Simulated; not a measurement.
# Be3Hg: what a guessed cell relaxes into

Aim: relax a trial structure of Be3Hg and see where it ends.

Program: an electronic-structure code. Level of theory: DFT PBE, scalar-relativistic, plane waves, PAW. These are calculated values, not measurements.

1 further run of the same task is left out (it didn't finish).

### Step 1. The system as given

Symmetry: Fm-3m, No. 225, cubic system. Conventional cell: a = 5.855 Å, b = 5.855 Å, c = 5.855 Å, α = 90.00°, β = 90.00°, γ = 90.00°. Be (site symmetry -43m) has 4 Be at 2.54 Å and 4 Hg at 2.54 Å as nearest neighbours. Be (site symmetry m-3m) has 8 Be at 2.54 Å as nearest neighbours. Hg (site symmetry m-3m) has 8 Be at 2.54 Å as nearest neighbours.

As a file:

```
Be Hg
1.0
     0.00000    2.92741    2.92741
     2.92741    0.00000    2.92741
     2.92741    2.92741    0.00000
Be Hg
3 1
Direct
  0.25000 0.25000 0.25000
  0.75000 0.75000 0.75000
  0.50000 0.50000 0.50000
  0.00000 0.00000 0.00000
```

Recipe of the guess: species swapped into a database cell of CdIn3 (Fm-3m, No. 225), with Hg on the Cd sites and Be on the In sites. Its size is a rough estimate.

### Step 2. Probe: one point on a coarse mesh

input.yaml reads:

```yaml
crystal:
  lattice:
    - [0.0, 2.92740906, 2.92740906]
    - [2.92740906, 0.0, 2.92740906]
    - [2.92740906, 2.92740906, 0.0]
  atoms:
    - { symbol: Be, position: [0.25, 0.25, 0.25] }
    - { symbol: Be, position: [0.75, 0.75, 0.75] }
    - { symbol: Be, position: [0.5, 0.5, 0.5] }
    - { symbol: Hg, position: [0.0, 0.0, 0.0] }
basis:
  ecutwfc: 420
kpoints:
  mp_grid: { grid: [6, 6, 6] }
hamiltonian:
  xc: pbe
scf:
  occupations: { method: gaussian, width: 0.1 }
  lower_state_search: "off"
output:
  forces: true
  stress: true
  eigenvalues: true
```

The run is started by

```console
$ dft run input.yaml --threads 1 --pin off --max-ram 2048MiB --backend cpu --events-out ev --progress --plain --runs-dir out
```

Output, cut to the lines that bear on the results:

```text
Warning: RAYON_NUM_THREADS=1 ignored (pool sized by the plan → 1); use --threads N
[...]
Pseudopotentials: kind: paw
Pseudopotential: Be, paw, valence charge 2, recommended cutoff 420 eV (normal), Be.paw
Pseudopotential: Hg, paw, valence charge 20, recommended cutoff 420 eV (normal), Hg.paw
Functional definition: PBE
[...]
Crystal: 4 atoms, lattice volume = 50.174 Å³
Basis set: ecut = 420 eV, 941 PW (Γ), exchange–correlation on 60×60×60 points (8 copies of the dense FFT grid, shifted against one another)
Bands: 17, of which v1, the nominal top of the filled ones, is band 13 counted from 1 (12 counted from 0)
Symmetry: 48 space group operations
Space group: Fm-3m (ITA 225), of the structure as read, at distance tolerance 3.7e-5 Å
k-points: 16 of 216
[...]
SCF iter   1: F=—  HF=-14089.518566 eV  |F-HF|=—  |Δ(HF+E_count)|=         —  Δρ=1.43e-3  dr2=5.79e-4  ethr=1.77e-3  ⟨swp⟩=5.1  Hψ=1244  notcnv=0
[...]
SCF iter   6: F=-14089.518854 eV  HF=-14089.518854 eV  |F-HF|=2.38e-10  |Δ(HF+E_count)|=   2.05e-8  Δρ=1.96e-6  dr2=5.93e-10  ethr=7.53e-11  ⟨swp⟩=2.2  Hψ=828  notcnv=0
[...]
SCF converged after 6 iterations
Free energy (F): -14089.518854 eV
[...]
E sigma→0 (E₀):  -14089.517028 eV
Entropy (-TS):   -0.003652 eV (-0.913 meV/atom)
Fermi energy:    12.074137 eV
[...]
--- Forces (eV/Å), atoms counted from 1 ---
  atom   1  Be     0.00000000     0.00000000    -0.00000000
  atom   2  Be     0.00000000    -0.00000000     0.00000000
  atom   3  Be     0.00000000    -0.00000000    -0.00000000
  atom   4  Hg    -0.00000000     0.00000000    -0.00000000
[...]
--- Stress (GPa, compression-positive) ---
       -5.834806      -0.000000      -0.000000
       -0.000000      -5.834806       0.000000
        0.000000       0.000000      -5.834806
  P = ⅓ Tr σ = -5.8348 GPa (-58.348 kbar)
--- Band table (eV; the first three rows and the last of 16) ---
  k-point 0: bands = ["-104.7600", "-53.1614", "-53.1614", "-53.1614", "0.7074", "2.8527", "2.8527", "2.8527", "3.4317", "3.4317", "12.6155", "12.6155", "12.6155", "14.0374", "14.0374", "14.0374", "15.1612"]
[...]
```

It took 1.4 s on 1 thread of Arm Neoverse V2, shared host; peak memory 0.28 GiB.

From the probe: pressure -5.8 GPa, largest force 0.00 eV/Å, gap on this mesh none (metal). A cheap, loose relaxation comes first.

### Step 3. A loose first relaxation

Changes to input.yaml since step 2:

```diff
@@ -23 +23,6 @@
   eigenvalues: true
+relax:
+  adjacent_minimum: "off"
+  f_tol: 0.04
+  max_steps: 70
+  cell: { stress_tol: 0.4 }
```

The run is started by

```console
$ dft run input.yaml --threads 1 --pin off --max-ram 2048MiB --backend cpu --events-out ev --progress --plain --runs-dir out
```

Output:

```text
Warning: RAYON_NUM_THREADS=1 ignored (pool sized by the plan → 1); use --threads N
Engine: dft, aarch64-unknown-linux-gnu
[... 4 set-up lines as earlier in the session ...]
  parameter kappa = 0.804
  parameter beta = 0.06672455060314922
  exchange = pbe_x(kappa = kappa, mu = beta*pi^2/3)
  correlation = pbe_c(beta = beta)
Crystal: 4 atoms, lattice volume = 50.174 Å³
Basis set: ecut = 420 eV, 941 PW (Γ), exchange–correlation on 60×60×60 points (8 copies of the dense FFT grid, shifted against one another)
Bands: 17, of which v1, the nominal top of the filled ones, is band 13 counted from 1 (12 counted from 0)
[... 2 set-up lines as earlier in the session ...]
k-points: 16 of 216
Non-local potential: Be, projectors of the file, l = 0: 2, l = 1: 2, l = 2: 1
Non-local potential: Hg, projectors of the file, l = 0: 3, l = 1: 2, l = 2: 2, l = 3: 1
PAW form: soft (Blöchl's): semilocal exchange-correlation on the pseudo side does not see the compensation charge
PAW one-centre angular grid: Be, 110 points (default); XC on 64 Gauss nodes
PAW one-centre angular grid: Hg, 590 points (default); XC on 64 Gauss nodes
Initial density: superposition of atomic densities (neutral atoms: chi_scale 0, normalization atom), corrected by the library's trained network
Initial wavefunctions: pseudopotential atomic-orbital guess
Functional: x = pbe(κ = 0.804, μ = 0.2195149727645171), c = pbe(β = 0.06672455060314922)
SCF iter   1: F=—  HF=-14089.518566 eV  |F-HF|=—  |Δ(HF+E_count)|=         —  Δρ=1.43e-3  dr2=5.79e-4  ethr=1.77e-3  ⟨swp⟩=5.1  Hψ=1244  notcnv=0
preconditioner: auto → none  [insulator: Δε(μ)=0.230 eV  Ē_g=9.684 eV  σ=0.100 eV  W_gap=0.88  n_scr=14 (ndim 8)  ℏωp=22.2 eV  f_vac=0.000  D(μ)=0.72/eV (n_scr^D=0)  ε∞_Penn≈6.3]
SCF iter   2: F=—  HF=-14089.518824 eV  |F-HF|=—  |Δ(HF+E_count)|=   2.58e-4  Δρ=6.46e-4  dr2=9.45e-5  ethr=2.23e-6  ⟨swp⟩=2.1  Hψ=502  notcnv=0
SCF iter   3: F=—  HF=-14089.518862 eV  |F-HF|=—  |Δ(HF+E_count)|=   3.76e-5  Δρ=2.27e-4  dr2=3.42e-5  ethr=3.63e-7  ⟨swp⟩=2.0  Hψ=398  notcnv=0
SCF iter   4: F=—  HF=-14089.518853 eV  |F-HF|=—  |Δ(HF+E_count)|=   8.51e-6  Δρ=4.92e-5  dr2=3.92e-7  ethr=1.31e-7  ⟨swp⟩=2.0  Hψ=403  notcnv=0
iter 5 did not close the SCF: its close was put off for the readings that it lacked (scf_convergence_deferred on its scf_iter line)
SCF iter   5: F=-14089.518854 eV  HF=-14089.518854 eV  |F-HF|=1.80e-8  |Δ(HF+E_count)|=   2.42e-7  Δρ=1.05e-5  dr2=1.96e-8  ethr=1.51e-9  ⟨swp⟩=2.3  Hψ=462  notcnv=0
SCF iter   6: F=-14089.518854 eV  HF=-14089.518854 eV  |F-HF|=2.38e-10  |Δ(HF+E_count)|=   2.05e-8  Δρ=1.96e-6  dr2=5.93e-10  ethr=7.53e-11  ⟨swp⟩=2.2  Hψ=828  notcnv=0
SCF 1 converged in 6 iterations: F = -14089.518854 eV  dr2 = 5.93e-10
relax step   1: F+E_penalty+E_count = -14089.51885361 eV  Δ(F+E_penalty+E_count) = +0.000e0 eV  max|allowed force component| = 4.626e-18 eV/Å  Δτ_max = 0.0000 Å  P = -5.835 GPa  Ω = 50.174 Å³  (6 SCF iters, dr2 threshold 1.00e-7 eV, accepted)
Crystal: 4 atoms, lattice volume = 45.805 Å³
Basis set: ecut = 420 eV, 893 PW (Γ), exchange–correlation on 60×60×60 points (8 copies of the dense FFT grid, shifted against one another)
Initial density: handed on by an earlier stage of this run
Initial wavefunctions: those handed on with the density
iter 1 solved again at ethr=5.05e-4 eV; its pass at ethr=3.10e-3 eV (dr2=1.31e-1 eV) is discarded
SCF iter   1: F=—  HF=-14089.616541 eV  |F-HF|=—  |Δ(HF+E_count)|=         —  Δρ=1.23e-2  dr2=1.33e-1  ethr=5.05e-4  ⟨swp⟩=1.0  Hψ=1582  notcnv=0
preconditioner: auto → none  [insulator: Δε(μ)=0.109 eV  Ē_g=10.070 eV  σ=0.100 eV  W_gap=0.54  n_scr=14 (ndim 8)  ℏωp=23.3 eV  f_vac=0.000  D(μ)=1.66/eV (n_scr^D=14)  ε∞_Penn≈6.3]
SCF iter   2: F=—  HF=-14089.583454 eV  |F-HF|=—  |Δ(HF+E_count)|=   3.31e-2  Δρ=8.37e-3  dr2=3.22e-2  ethr=5.05e-4  ⟨swp⟩=2.0  Hψ=479  notcnv=0
SCF iter   3: F=—  HF=-14089.573544 eV  |F-HF|=—  |Δ(HF+E_count)|=   9.91e-3  Δρ=1.59e-3  dr2=6.56e-4  ethr=1.24e-4  ⟨swp⟩=2.6  Hψ=564  notcnv=0
SCF iter   4: F=—  HF=-14089.573203 eV  |F-HF|=—  |Δ(HF+E_count)|=   3.41e-4  Δρ=1.72e-4  dr2=4.78e-6  ethr=2.52e-6  ⟨swp⟩=2.2  Hψ=462  notcnv=0
SCF iter   5: F=—  HF=-14089.573196 eV  |F-HF|=—  |Δ(HF+E_count)|=   6.80e-6  Δρ=2.90e-5  dr2=6.50e-7  ethr=1.54e-9  ⟨swp⟩=6.1  Hψ=1317  notcnv=0
SCF iter   6: F=-14089.573196 eV  HF=-14089.573196 eV  |F-HF|=1.45e-8  |Δ(HF+E_count)|=   1.52e-7  Δρ=5.17e-6  dr2=1.71e-8  ethr=1.54e-9  ⟨swp⟩=4.0  Hψ=853  notcnv=0
SCF 2 converged in 6 iterations: F = -14089.573196 eV  dr2 = 1.71e-8
relax step   2: F+E_penalty+E_count = -14089.57319581 eV  Δ(F+E_penalty+E_count) = -5.434e-2 eV  max|allowed force component| = 4.857e-17 eV/Å  Δτ_max = 0.0000 Å  P = +2.354 GPa  Ω = 45.805 Å³  energy of the carried Pulay correction = +1.277e-3 eV  (6 SCF iters, dr2 threshold 4.00e-7 eV, accepted)
Crystal: 4 atoms, lattice volume = 46.981 Å³
iter 1 solved again at ethr=4.37e-5 eV; its pass at ethr=3.10e-3 eV (dr2=1.14e-2 eV) is discarded
SCF iter   1: F=—  HF=-14089.584783 eV  |F-HF|=—  |Δ(HF+E_count)|=         —  Δρ=3.61e-3  dr2=1.20e-2  ethr=4.37e-5  ⟨swp⟩=1.0  Hψ=1526  notcnv=0
preconditioner: auto → Kerker (q_TF=auto, 2.472 Å⁻¹)  [metal: Δε(μ)=0.038 eV  Ē_g=10.187 eV  σ=0.100 eV  W_gap=0.21  n_scr=14 (ndim 8)  ℏωp=23.0 eV  f_vac=0.000  D(μ)=2.06/eV (n_scr^D=14)]
SCF iter   2: F=—  HF=-14089.581663 eV  |F-HF|=—  |Δ(HF+E_count)|=   3.12e-3  Δρ=1.60e-3  dr2=2.43e-3  ethr=4.37e-5  ⟨swp⟩=2.1  Hψ=400  notcnv=0
SCF iter   3: F=—  HF=-14089.580853 eV  |F-HF|=—  |Δ(HF+E_count)|=   8.10e-4  Δρ=5.27e-4  dr2=1.43e-4  ethr=9.34e-6  ⟨swp⟩=2.2  Hψ=395  notcnv=0
SCF iter   4: F=—  HF=-14089.580813 eV  |F-HF|=—  |Δ(HF+E_count)|=   4.08e-5  Δρ=7.37e-5  dr2=2.03e-6  ethr=5.50e-7  ⟨swp⟩=2.2  Hψ=416  notcnv=0
SCF iter   5: F=-14089.580812 eV  HF=-14089.580812 eV  |F-HF|=7.97e-8  |Δ(HF+E_count)|=   6.43e-7  Δρ=1.81e-5  dr2=1.40e-7  ethr=1.54e-9  ⟨swp⟩=5.1  Hψ=1192  notcnv=0
SCF 3 converged in 5 iterations: F = -14089.580812 eV  dr2 = 1.40e-7
relax step   3: F+E_penalty+E_count = -14089.58081190 eV  Δ(F+E_penalty+E_count) = -7.616e-3 eV  max|allowed force component| = 6.708e-17 eV/Å  Δτ_max = 0.0000 Å  P = -0.121 GPa  Ω = 46.981 Å³  energy of the carried Pulay correction = +9.223e-4 eV  (5 SCF iters, dr2 threshold 4.00e-7 eV, accepted)
Initial wavefunctions: pseudopotential atomic-orbital guess (no wavefunctions were taken with the density)
iter 1 solved again at ethr=1.09e-8 eV; its pass at ethr=3.10e-3 eV (dr2=2.82e-6 eV) is discarded
SCF iter   1: F=—  HF=-14089.579884 eV  |F-HF|=—  |Δ(HF+E_count)|=         —  Δρ=1.46e-4  dr2=2.11e-6  ethr=1.09e-8  ⟨swp⟩=3.0  Hψ=1996  notcnv=0
preconditioner: auto → Kerker (q_TF=auto, 2.472 Å⁻¹)  [metal: Δε(μ)=0.024 eV  Ē_g=10.116 eV  σ=0.100 eV  W_gap=0.14  n_scr=14 (ndim 8)  ℏωp=23.0 eV  f_vac=0.000  D(μ)=2.10/eV (n_scr^D=14)]
SCF iter   2: F=—  HF=-14089.579891 eV  |F-HF|=—  |Δ(HF+E_count)|=   6.73e-6  Δρ=7.35e-5  dr2=4.41e-7  ethr=8.11e-9  ⟨swp⟩=2.0  Hψ=434  notcnv=0
SCF iter   3: F=—  HF=-14089.579891 eV  |F-HF|=—  |Δ(HF+E_count)|=   2.99e-7  Δρ=1.25e-5  dr2=1.44e-8  ethr=1.70e-9  ⟨swp⟩=2.0  Hψ=479  notcnv=0
SCF iter   4: F=-14089.579891 eV  HF=-14089.579891 eV  |F-HF|=1.76e-10  |Δ(HF+E_count)|=   9.30e-9  Δρ=6.80e-7  dr2=2.95e-10  ethr=9.85e-12  ⟨swp⟩=4.0  Hψ=879  notcnv=0
SCF 4 converged in 4 iterations: F = -14089.579891 eV  dr2 = 2.95e-10
relax step   4: F+E_penalty+E_count = -14089.57989117 eV  Δ(F+E_penalty+E_count) = +9.207e-4 eV  max|allowed force component| = 6.447e-17 eV/Å  Δτ_max = 0.0000 Å  P = -0.126 GPa  Ω = 46.981 Å³  stress off target by 1.26e-1 GPa  SCF on the basis re-selected at this cell (its energy is not comparable with the rows above)  (4 SCF iters)
basis re-selected at this cell: Δ(F+E_penalty+E_count) = +9.207e-4 eV, ΔP = -0.005 GPa vs the last step (what re-selecting the basis moved, of the pressure what is left beyond the Pulay correction that the steps carried, after the strain that the cell walked since its last selection, with what the two solves' SCF thresholds leave and, on support functions, any second-order correction that the steps lacked; it is no measure of the basis error at this ecutwfc). This SCF's stress stands 1.26e-1 GPa from its target on what of the cell is left free (relax.cell.stress_tol is 4.00e-1 GPa) and its largest allowed force component is 6.45e-17 eV/Å (relax.f_tol is 4.00e-2 eV/Å): within both
SCF converged after 4 iterations
Free energy (F): -14089.579891 eV
Harris-Foulkes:  -14089.579891 eV  (|F-HF|=1.76e-10)
Internal energy: -14089.569397 eV  (E = F + TS)
E sigma→0 (E₀):  -14089.574644 eV
Entropy (-TS):   -0.010494 eV (-2.623 meV/atom)
Fermi energy:    13.186121 eV
--- Per-component energies (eV) ---
  E_band       = -419.889940
  E_kinetic    = 660.949876
  E_local      = -3121.889293  (includes V_loc(G=0)·N_el)
  E_nonlocal   = 79.426328
  E_hartree    = 1362.970026
  E_xc         = -279.681988
  E_vxc        = -324.998705  (∫ρ·V_xc dr)
  E_paw        = -10119.010230  (= ΣΔE_a)
  E_vpaw       = -439.318403  (= ΣTr[D̂ρ^β])
  E_aug_tail   = 0.000899  (compensation charges beyond the density's cutoff)
  E_ewald      = -2672.335016
  E_smearing   = -0.010494  (= −TS)
  E_closure    = -0.000000  (closes the sum)
  Σ components = -14089.579891   (vs F -14089.579891, Δ=0.00e0)
--- Forces (eV/Å), atoms counted from 1 ---
  atom   1  Be     0.00000000     0.00000000     0.00000000
  atom   2  Be    -0.00000000    -0.00000000    -0.00000000
  atom   3  Be     0.00000000     0.00000000     0.00000000
  atom   4  Hg    -0.00000000     0.00000000    -0.00000000
  max |Σ_I F_I| component: 9.25e-18 eV/Å
--- Stress (GPa, compression-positive) ---
       -0.125619      -0.000000       0.000000
       -0.000000      -0.125619      -0.000000
        0.000000      -0.000000      -0.125619
  P = ⅓ Tr σ = -0.1256 GPa (-1.256 kbar)
--- Band table (eV; the first three rows and the last of 16) ---
  k-point 0: bands = ["-103.9995", "-52.4023", "-52.4023", "-52.4023", "1.2074", "3.5120", "3.5120", "3.5120", "4.1665", "4.1665", "13.5517", "13.5517", "13.5517", "15.1941", "15.1941", "15.1941", "16.4563"]
  k-point 1: bands = ["-103.9995", "-52.4026", "-52.4023", "-52.4023", "1.5590", "3.5030", "3.5788", "3.5788", "4.1321", "4.1321", "10.9727", "13.1910", "13.1910", "14.9504", "14.9504", "15.1212", "16.3383"]
  k-point 2: bands = ["-103.9995", "-52.4032", "-52.4025", "-52.4025", "2.4125", "3.6328", "3.6328", "3.7154", "4.1665", "4.1665", "7.7386", "12.7556", "12.7556", "13.9753", "13.9753", "15.0368", "16.3106"]
  k-point 15: bands = ["-103.9995", "-52.4033", "-52.4030", "-52.4028", "3.3071", "3.4515", "3.8368", "4.1231", "4.1724", "5.8247", "6.8709", "8.1052", "8.3948", "14.3254", "15.2454", "17.7180", "18.3320"]
--- Relaxed structure (3 steps of the walk, 3 accepted, 1 SCFs on fresh bases) ---
  F+E_penalty+E_count = -14089.57989117 eV   max|allowed force component| = 6.447e-17 eV/Å   (the final SCF, on the basis selected at the relaxed cell)
  cell:  # Å, volume = 46.9811 Å³
    - [1.3056890834294954e-34, 2.8639421940287564, 2.8639421940287564]
    - [2.863942194028757, 2.3247634900086124e-34, 2.8639421940287564]
    - [2.863942194028757, 2.8639421940287564, -2.547686016447795e-34]
  atoms:
    - { symbol: Be, position: [0.24999999999999994, 0.25, 0.25] }
    - { symbol: Be, position: [0.7499999999999998, 0.75, 0.7500000000000001] }
    - { symbol: Be, position: [0.4999999999999999, 0.5, 0.5] }
    - { symbol: Hg, position: [7.507094716159344e-34, -8.136132560193393e-34, -5.899833155353987e-34] }
```

Wall time 3.5 s (1 thread of Arm Neoverse V2, shared host); peak memory 0.3 GiB.

Relaxation path:

| step | energy from step 1 (eV/cell) | largest force component (eV/Å) | pressure (GPa) | volume (Å³) |
| --- | --- | --- | --- | --- |
| 1 | 0.0000 | 0.0000 | -5.83 | 50.17 |
| 2 | -0.0543 | 0.0000 | 2.35 | 45.81 |
| 3 | -0.0620 | 0.0000 | -0.12 | 46.98 |
| 4 | -0.0610 | 0.0000 | -0.13 | 46.98 |

Step 1 is the start. Step 4 repeats the geometry before it on a plane-wave basis chosen anew for that cell, so its energy need not be comparable with the rows above.

Lengths and angles in the start's conventional setting:

|  | before | after | change |
| --- | --- | --- | --- |
| a (Å) | 5.855 | 5.728 | -2.2 % |
| b (Å) | 5.855 | 5.728 | -2.2 % |
| c (Å) | 5.855 | 5.728 | -2.2 % |
| volume (Å³/atom) | 12.54 | 11.75 | -6.4 % |
| shortest distance (Å) | 2.535 | 2.480 | -2.2 % |
| space group (0.01 Å) | Fm-3m | Fm-3m | same |

Forces and stress were held to the start's 48 operations: a distortion of lower symmetry was not tested.

[end of part 1 of 2]
